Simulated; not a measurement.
**ScPt: sliding across a plane**

Aim: for ScPt, slide the crystal rigidly across a (1 1 1) plane.

Method: DFT PBE, scalar-relativistic, plane waves, PAW.

2 further runs of the same task are left out: 2 set aside as unsound or not needed.

## 1. The structure to begin with

Symmetry: Pm-3m, No. 221, cubic system. The conventional cell has a = 3.303 Å, b = 3.303 Å, c = 3.303 Å, α = 90.00°, β = 90.00°, γ = 90.00°. Around Sc (site symmetry m-3m) lie 8 Pt at 2.86 Å. Pt (site symmetry m-3m) has 8 Sc at 2.86 Å as nearest neighbours.

Structure file:

```xyz
12
Lattice="-3.3034 3.3034 0.0000 -3.3034 0.0000 3.3034 6.6068 6.6068 6.6068" Properties=species:S:1:pos:R:3 pbc="T T T"
Sc   -1.6517    4.9551    4.9551
Sc    1.6517    1.6517    1.6517
Sc    1.6517    4.9551    4.9551
Sc    1.6517    8.2585    8.2585
Sc   -1.6517    8.2585    8.2585
Sc   -1.6517    1.6517    1.6517
Pt    0.0000    6.6068    3.3034
Pt    0.0000    3.3034    3.3034
Pt    0.0000    6.6068    6.6068
Pt   -6.6068    3.3034    3.3034
Pt    3.3034    6.6068    6.6068
Pt   -3.3034    3.3034    3.3034
```

It is built from the cell relaxed beforehand with the same method (18.02 Å³/atom).

## 2. The undisturbed cell

input.yaml reads:

```yaml
crystal:
  lattice:
    - [-3.3034131895, 3.3034131895, 0.0]
    - [-3.3034131895, 0.0, 3.3034131895]
    - [6.606826379, 6.606826379, 6.606826379]
  atoms:
    - { symbol: Sc, position: [0.6666666667, 0.6666666667, 0.4166666667] }
    - { symbol: Sc, position: [0.0, 0.0, 0.25] }
    - { symbol: Sc, position: [0.3333333333, 0.3333333333, 0.5833333333] }
    - { symbol: Sc, position: [0.6666666667, 0.6666666667, 0.9166666667] }
    - { symbol: Sc, position: [1.0, 1.0, 0.75] }
    - { symbol: Sc, position: [0.3333333333, 0.3333333333, 0.0833333333] }
    - { symbol: Pt, position: [1.0, 0.0, 0.5] }
    - { symbol: Pt, position: [0.3333333333, 0.3333333333, 0.3333333333] }
    - { symbol: Pt, position: [0.6666666667, 0.6666666667, 0.6666666667] }
    - { symbol: Pt, position: [1.0, 1.0, 0.0] }
    - { symbol: Pt, position: [0.3333333333, 0.3333333333, 0.8333333333] }
    - { symbol: Pt, position: [0.6666666667, 0.6666666667, 0.1666666667] }
basis:
  ecutwfc: 420
kpoints:
  mp_grid: { grid: [15, 15, 5] }
hamiltonian:
  xc: pbe
scf:
  occupations: { method: gaussian, width: 0.15 }
output:
  forces: true
  stress: true
  eigenvalues: true
```

On the command line:

```sh
> dft run input.yaml --threads 2 --pin off --max-ram 5120MiB --backend cpu --events-out ev --progress --plain --runs-dir out
```

The program printed, cut to the lines that bear on the results:

```text
Warning: RAYON_NUM_THREADS=2 ignored (pool sized by the plan → 2); use --threads N
[...]
Pseudopotentials: kind: paw
Pseudopotential: Sc, paw, valence charge 11, recommended cutoff 420 eV (normal), Sc.paw
Pseudopotential: Pt, paw, valence charge 18, recommended cutoff 420 eV (normal), Pt.paw
Functional definition: PBE
[...]
Crystal: 12 atoms, lattice volume = 216.292 Å³
Basis set: ecut = 420 eV, 4233 PW (Γ), exchange–correlation on 64×64×160 points (8 copies of the dense FFT grid, shifted against one another)
Bands: 105, of which v1, the nominal top of the filled ones, is band 87 counted from 1 (86 counted from 0)
Symmetry: 72 space group operations
Space group: Pm-3m (ITA 221), of the structure as read, at distance tolerance 6.0e-5 Å
k-points: 119 of 1125
[...]
SCF iter   1: F=—  HF=-87967.589694 eV  |F-HF|=—  |Δ(HF+E_count)|=         —  Δρ=3.36e-3  dr2=2.90e-2  ethr=1.77e-3  ⟨swp⟩=4.1  Hψ=36409  notcnv=0
[...]
SCF iter   6: F=-87967.589014 eV  HF=-87967.589014 eV  |F-HF|=1.87e-8  |Δ(HF+E_count)|=   5.22e-9  Δρ=2.73e-6  dr2=2.56e-8  ethr=5.75e-11  ⟨swp⟩=6.4  Hψ=39001  notcnv=0
[...]
SCF converged after 6 iterations
Free energy (F): -87967.589014 eV
[...]
E sigma→0 (E₀):  -87967.546534 eV
Entropy (-TS):   -0.084960 eV (-7.080 meV/atom)
Fermi energy:    16.577896 eV
[...]
--- Forces (eV/Å), atoms counted from 1 ---
  atom   1  Sc     0.00000000     0.00000000     0.00000000
  atom   2  Sc     0.00000000     0.00000000     0.00000000
  atom   3  Sc     0.00000000     0.00000000     0.00000000
  atom   4  Sc     0.00000000     0.00000000     0.00000000
  atom   5  Sc     0.00000000     0.00000000     0.00000000
  atom   6  Sc     0.00000000     0.00000000     0.00000000
  atom   7  Pt    -0.00000000    -0.00000000    -0.00000000
  atom   8  Pt    -0.00000000    -0.00000000     0.00000000
[...]
--- Stress (GPa, compression-positive) ---
        0.009172       0.001163       0.001163
        0.001163       0.009172       0.001163
        0.001163       0.001163       0.009172
  P = ⅓ Tr σ = 0.0092 GPa (0.092 kbar)
--- Band table (eV; the first three rows and the last of 119) ---
[...]
```

Run time: 41 s. Hardware: 2 threads of AMD EPYC 7B13 (Zen 3), shared host; peak memory 1.9 GiB.

The cell is repeated 6 times, 12 atoms in all. Reference values: F = -87967.5890 eV; pressure 0.01 GPa; largest force 0.000 eV/Å; gap on the mesh none (metal).

## 3. Setting up sliding across a plane

The cut lies on the cell's a–b face, a (1 1 1) plane of area 18.90 Å², between layers 0.95 Å apart (Sc below, Pt above); the cell is 11.4 Å thick. Vector c is tilted by f times 1·a + 1·b (length 8.092 Å) with the atoms' Cartesian places fixed: one unrelaxed fault per cell.

## 4. f = 0.167

input.yaml reads:

```yaml
crystal:
  lattice:
    - [-3.3034131895, 3.3034131895, 0.0]
    - [-3.3034131895, 0.0, 3.3034131895]
    - [5.5054684216, 7.1575053577, 7.1575053577]
  atoms:
    - { symbol: Sc, position: [0.6180458333, 0.6180458333, 0.2916666667] }
    - { symbol: Sc, position: [-0.0208375, -0.0208375, 0.125] }
    - { symbol: Sc, position: [0.2569291667, 0.2569291667, 0.4583333333] }
    - { symbol: Sc, position: [0.5346958333, 0.5346958333, 0.7916666667] }
    - { symbol: Sc, position: [0.8958125, 0.8958125, 0.625] }
    - { symbol: Sc, position: [0.1735791667, 0.1735791667, 0.9583333333] }
    - { symbol: Pt, position: [0.9374875, -0.0625125, 0.375] }
    - { symbol: Pt, position: [0.2986041667, 0.2986041667, 0.2083333333] }
    - { symbol: Pt, position: [0.5763708333, 0.5763708333, 0.5416666667] }
    - { symbol: Pt, position: [0.8541375, 0.8541375, 0.875] }
    - { symbol: Pt, position: [0.2152541667, 0.2152541667, 0.7083333333] }
    - { symbol: Pt, position: [0.6597208333, 0.6597208333, 0.0416666667] }
basis:
  ecutwfc: 420
kpoints:
  mp_grid: { grid: [15, 15, 5] }
hamiltonian:
  xc: pbe
scf:
  occupations: { method: gaussian, width: 0.15 }
output:
  forces: true
  stress: true
  eigenvalues: true
```

On the command line:

```sh
> dft run input.yaml --threads 2 --pin off --max-ram 5120MiB --backend cpu --events-out ev --progress --plain --runs-dir out
```

The program printed, cut to the lines that bear on the results:

```text
Warning: RAYON_NUM_THREADS=2 ignored (pool sized by the plan → 2); use --threads N
[...]
[... 4 set-up lines as earlier in the session ...]
[...]
Crystal: 12 atoms, lattice volume = 216.292 Å³
Basis set: ecut = 420 eV, 4231 PW (Γ), exchange–correlation on 64×64×160 points (8 copies of the dense FFT grid, shifted against one another)
Bands: 105, of which v1, the nominal top of the filled ones, is band 87 counted from 1 (86 counted from 0)
Symmetry: 2 space group operations
Space group: Cm (ITA 8), of the structure as read, at distance tolerance 6.0e-5 Å
k-points: 304 of 1125 (time reversal used)
[...]
SCF converged after 7 iterations
Free energy (F): -87964.395928 eV
[...]
E sigma→0 (E₀):  -87964.349622 eV
Entropy (-TS):   -0.092612 eV (-7.718 meV/atom)
Fermi energy:    16.484209 eV
[...]
--- Forces (eV/Å), atoms counted from 1 ---
  atom   1  Sc    -0.14136027     0.01393432     0.01393432
  atom   2  Sc     3.38067728     0.27967993     0.27967993
  atom   3  Sc    -0.05445211    -0.06896537    -0.06896537
  atom   4  Sc     0.30677712     0.12497894     0.12497894
  atom   5  Sc     0.01155361     0.02960445     0.02960445
  atom   6  Sc    -3.80832045    -1.16830685    -1.16830685
  atom   7  Pt    -0.08193381    -0.08073591    -0.08073591
  atom   8  Pt    -0.00519934    -0.06700722    -0.06700722
[...]
--- Stress (GPa, compression-positive) ---
       13.033716       3.435693       3.435693
        3.435693       1.312905      -1.894880
        3.435693      -1.894880       1.312905
  P = ⅓ Tr σ = 5.2198 GPa (52.198 kbar)
--- Band table (eV; the first three rows and the last of 304) ---
[...]
```

Run time: 3.7 min. Hardware: 2 threads of AMD EPYC 7B13 (Zen 3), shared host; peak memory 4.1 GiB.

## 5. f = 0.333

input.yaml reads:

```yaml
crystal:
  lattice:
    - [-3.3034131895, 3.3034131895, 0.0]
    - [-3.3034131895, 0.0, 3.3034131895]
    - [4.4047711469, 7.7078539951, 7.7078539951]
  atoms:
    - { symbol: Sc, position: [0.5694541667, 0.5694541667, 0.2916666667] }
    - { symbol: Sc, position: [-0.0416625, -0.0416625, 0.125] }
    - { symbol: Sc, position: [0.1805708333, 0.1805708333, 0.4583333333] }
    - { symbol: Sc, position: [0.4028041667, 0.4028041667, 0.7916666667] }
    - { symbol: Sc, position: [0.7916875, 0.7916875, 0.625] }
    - { symbol: Sc, position: [0.0139208333, 0.0139208333, 0.9583333333] }
    - { symbol: Pt, position: [0.8750125, -0.1249875, 0.375] }
    - { symbol: Pt, position: [0.2638958333, 0.2638958333, 0.2083333333] }
    - { symbol: Pt, position: [0.4861291667, 0.4861291667, 0.5416666667] }
    - { symbol: Pt, position: [0.7083625, 0.7083625, 0.875] }
    - { symbol: Pt, position: [0.0972458333, 0.0972458333, 0.7083333333] }
    - { symbol: Pt, position: [0.6527791667, 0.6527791667, 0.0416666667] }
basis:
  ecutwfc: 420
kpoints:
  mp_grid: { grid: [15, 15, 5] }
hamiltonian:
  xc: pbe
scf:
  occupations: { method: gaussian, width: 0.15 }
output:
  forces: true
  stress: true
  eigenvalues: true
```

On the command line:

```sh
> dft run input.yaml --threads 2 --pin off --max-ram 5120MiB --backend cpu --events-out ev --progress --plain --runs-dir out
```

The program printed, cut to the lines that bear on the results:

```text
Warning: RAYON_NUM_THREADS=2 ignored (pool sized by the plan → 2); use --threads N
[...]
[... 4 set-up lines as earlier in the session ...]
[...]
Crystal: 12 atoms, lattice volume = 216.292 Å³
Basis set: ecut = 420 eV, 4251 PW (Γ), exchange–correlation on 64×64×160 points (8 copies of the dense FFT grid, shifted against one another)
Bands: 105, of which v1, the nominal top of the filled ones, is band 87 counted from 1 (86 counted from 0)
[... 2 set-up lines as earlier in the session ...]
k-points: 304 of 1125 (time reversal used)
[...]
SCF converged after 9 iterations
Free energy (F): -87955.309010 eV
[...]
E sigma→0 (E₀):  -87955.259607 eV
Entropy (-TS):   -0.098806 eV (-8.234 meV/atom)
Fermi energy:    16.459935 eV
[...]
--- Forces (eV/Å), atoms counted from 1 ---
  atom   1  Sc    -0.04248809    -0.04272428    -0.04272428
  atom   2  Sc     5.30633459     5.30418014     5.30418014
  atom   3  Sc    -0.17581649    -0.17573851    -0.17573851
  atom   4  Sc    -0.24415759    -0.24420084    -0.24420084
  atom   5  Sc    -0.12337531    -0.12328986    -0.12328986
  atom   6  Sc    -5.31924584    -5.31798283    -5.31798283
  atom   7  Pt     0.02490858     0.02503977     0.02503977
  atom   8  Pt     0.19492826     0.19494186     0.19494186
[...]
--- Stress (GPa, compression-positive) ---
       19.162906      19.871841      19.871841
       19.871841      19.152056      19.865744
       19.871841      19.865744      19.152056
  P = ⅓ Tr σ = 19.1557 GPa (191.557 kbar)
--- Band table (eV; the first three rows and the last of 304) ---
[...]
```

Run time: 4.3 min. Hardware: 2 threads of AMD EPYC 7B13 (Zen 3), shared host; peak memory 4.2 GiB.

## 6. Point f = 0.500

input.yaml reads:

```yaml
crystal:
  lattice:
    - [-3.3034131895, 3.3034131895, 0.0]
    - [-3.3034131895, 0.0, 3.3034131895]
    - [3.3034131895, 8.2585329738, 8.2585329738]
  atoms:
    - { symbol: Sc, position: [0.5208333333, 0.5208333333, 0.2916666667] }
    - { symbol: Sc, position: [-0.0625, -0.0625, 0.125] }
    - { symbol: Sc, position: [0.1041666667, 0.1041666667, 0.4583333333] }
    - { symbol: Sc, position: [0.2708333333, 0.2708333333, 0.7916666667] }
    - { symbol: Sc, position: [0.6875, 0.6875, 0.625] }
    - { symbol: Sc, position: [-0.1458333333, -0.1458333333, 0.9583333333] }
    - { symbol: Pt, position: [0.8125, -0.1875, 0.375] }
    - { symbol: Pt, position: [0.2291666667, 0.2291666667, 0.2083333333] }
    - { symbol: Pt, position: [0.3958333333, 0.3958333333, 0.5416666667] }
    - { symbol: Pt, position: [0.5625, 0.5625, 0.875] }
    - { symbol: Pt, position: [-0.0208333333, -0.0208333333, 0.7083333333] }
    - { symbol: Pt, position: [0.6458333333, 0.6458333333, 0.0416666667] }
basis:
  ecutwfc: 420
kpoints:
  mp_grid: { grid: [15, 15, 5] }
hamiltonian:
  xc: pbe
scf:
  occupations: { method: gaussian, width: 0.15 }
output:
  forces: true
  stress: true
  eigenvalues: true
  write_density: true
  write_potential: true
  elf: true
  volumetric_format: npy
```

On the command line:

```sh
> dft run input.yaml --threads 2 --pin off --max-ram 5120MiB --backend cpu --events-out ev --progress --plain --runs-dir out
```

The program printed:

```text
Warning: RAYON_NUM_THREADS=2 ignored (pool sized by the plan → 2); use --threads N
Engine: dft, x86_64-unknown-linux-gnu
[... 4 set-up lines as earlier in the session ...]
  parameter kappa = 0.804
  parameter beta = 0.06672455060314922
  exchange = pbe_x(kappa = kappa, mu = beta*pi^2/3)
  correlation = pbe_c(beta = beta)
Crystal: 12 atoms, lattice volume = 216.292 Å³
Basis set: ecut = 420 eV, 4229 PW (Γ), exchange–correlation on 64×64×180 points (8 copies of the dense FFT grid, shifted against one another)
Bands: 105, of which v1, the nominal top of the filled ones, is band 87 counted from 1 (86 counted from 0)
[... 2 set-up lines as earlier in the session ...]
k-points: 304 of 1125 (time reversal used)
Non-local potential: Sc, projectors of the file, l = 0: 3, l = 1: 2, l = 2: 3, l = 3: 1
Non-local potential: Pt, projectors of the file, l = 0: 3, l = 1: 2, l = 2: 2, l = 3: 1
PAW form: soft (Blöchl's): semilocal exchange-correlation on the pseudo side does not see the compensation charge
PAW one-centre angular grid: Sc, 590 points (default); XC on 64 Gauss nodes
PAW one-centre angular grid: Pt, 590 points (default); XC on 64 Gauss nodes
Initial density: superposition of atomic densities (neutral atoms: chi_scale 0, normalization atom), corrected by the library's trained network
Initial wavefunctions: pseudopotential atomic-orbital guess
Functional: x = pbe(κ = 0.804, μ = 0.2195149727645171), c = pbe(β = 0.06672455060314922)
SCF iter   1: F=—  HF=-87955.147101 eV  |F-HF|=—  |Δ(HF+E_count)|=         —  Δρ=2.54e-2  dr2=2.89e0  ethr=1.77e-3  ⟨swp⟩=4.0  Hψ=104314  notcnv=0
preconditioner: auto → Kerker (q_TF=auto, 2.631 Å⁻¹)  [metal: Δε(μ)=0.001 eV  Ē_g=5.196 eV  σ=0.150 eV  W_gap=0.01  n_scr=54 (ndim 8)  ℏωp=22.3 eV  f_vac=0.000  D(μ)=6.98/eV (n_scr^D=46)]
SCF iter   2: F=—  HF=-87954.729509 eV  |F-HF|=—  |Δ(HF+E_count)|=   4.18e-1  Δρ=1.03e-2  dr2=6.06e-1  ethr=1.66e-3  ⟨swp⟩=2.0  Hψ=51594  notcnv=0  defer=1963
SCF iter   3: F=—  HF=-87954.653042 eV  |F-HF|=—  |Δ(HF+E_count)|=   7.65e-2  Δρ=3.31e-3  dr2=4.98e-2  ethr=3.48e-4  ⟨swp⟩=2.0  Hψ=43378  notcnv=0  defer=1963
SCF iter   4: F=—  HF=-87954.647691 eV  |F-HF|=—  |Δ(HF+E_count)|=   5.35e-3  Δρ=7.66e-4  dr2=4.18e-3  ethr=2.86e-5  ⟨swp⟩=2.0  Hψ=47401  notcnv=0  defer=1963
SCF iter   5: F=—  HF=-87954.647230 eV  |F-HF|=—  |Δ(HF+E_count)|=   4.61e-4  Δρ=2.17e-4  dr2=2.01e-4  ethr=2.40e-6  ⟨swp⟩=2.0  Hψ=41783  notcnv=0  defer=1963
SCF iter   6: F=—  HF=-87954.647213 eV  |F-HF|=—  |Δ(HF+E_count)|=   1.64e-5  Δρ=6.79e-5  dr2=3.78e-5  ethr=1.16e-7  ⟨swp⟩=2.0  Hψ=47410  notcnv=0  defer=1965
```

It took 2.8 min on 2 threads of AMD EPYC 7B13 (Zen 3), shared host.

Time ran out before the run ended; nothing from it is used below.

## 7. The scan collected

| point | energy above the reference (meV/cell) | pressure (GPa) | largest force (eV/Å) |
| --- | --- | --- | --- |
| f = 0.167 | 3193.1 | 5.2 | 6.41 |
| f = 0.333 | 12280.0 | 19.2 | 32.24 |

## 8. Outcome

```
         quantity                          value
  points finished                              2
costliest of them  12280.0 meV/cell at f = 0.333
```

No fit is made from so few points. Spin-orbit coupling is left out for Pt. Where forces pass 15 eV/Å atoms stand far too close, the PAW spheres overlap strongly and those numbers are rough.
